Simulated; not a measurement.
The system is NbAu2.

```
Au Nb
1.0
     4.61000    0.00000    0.00000
    -2.30500    3.99238    0.00000
     0.00000    0.00000    2.72000
Au Nb
2 1
Direct
  0.66667 0.33333 0.50000
  0.33333 0.66667 0.50000
  0.00000 0.00000 0.00000
```

```yaml
Program: an electronic-structure code
Task: single point
Functional: PBEsol
Potentials_or_basis: all-electron LAPW, scalar-relativistic
Cutoff: 299 eV (chosen from the basis error)
Basis_error_allowed: 0.001 eV/atom
k_mesh: 7 × 7 × 10
Occupations: fermi-dirac, width 0.05 eV
Spin: no spin polarisation
```

On this cell: pressure 1.7 GPa; largest force under 0.003 eV/Å; band gap on the k mesh none (metal or under the smearing width).

The same run follows on a disturbed copy (atoms moved at random, drawn with an rms of 0.05 Å):

```xyz
3
Lattice="4.6100 0.0000 0.0000 -2.3050 3.9924 0.0000 0.0000 0.0000 2.7200" Properties=species:S:1:pos:R:3 pbc="T T T"
Au    2.2998    1.3918    1.3788
Au   -0.0009    2.6666    1.3772
Nb    0.0233    0.0114    0.0349
```

Problem. What changes?

Solution. The energy (extrapolated to zero smearing) moves by +7.3 meV/atom; pressure 2.0 GPa; largest force 0.700 eV/Å; band gap on the k mesh none (metal or under the smearing width).

Forces in eV/Å, atoms in the order of the input:
```
Au   0.135 -0.687  0.029
Au   0.028  0.535  0.032
Nb  -0.163  0.151 -0.061
```

Stress tensor (GPa, compression positive):
```
 3.85 -0.19  0.02
-0.19  0.18 -0.02
 0.02 -0.02  2.06
```

Cost: of two timed runs behind this (PBEsol single point; inputs of 3 atoms), the shorter took 12 s of wall time and the longer 2.1 min, on 2 threads of AMD EPYC 9R45 (Zen 5). Launch command: `dft run input.yaml --threads 2 --pin off --max-ram 8192MiB --backend cpu --events-out ev --progress --plain --runs-dir out`. The hosts were shared, so the times are rough. The program was a development build.
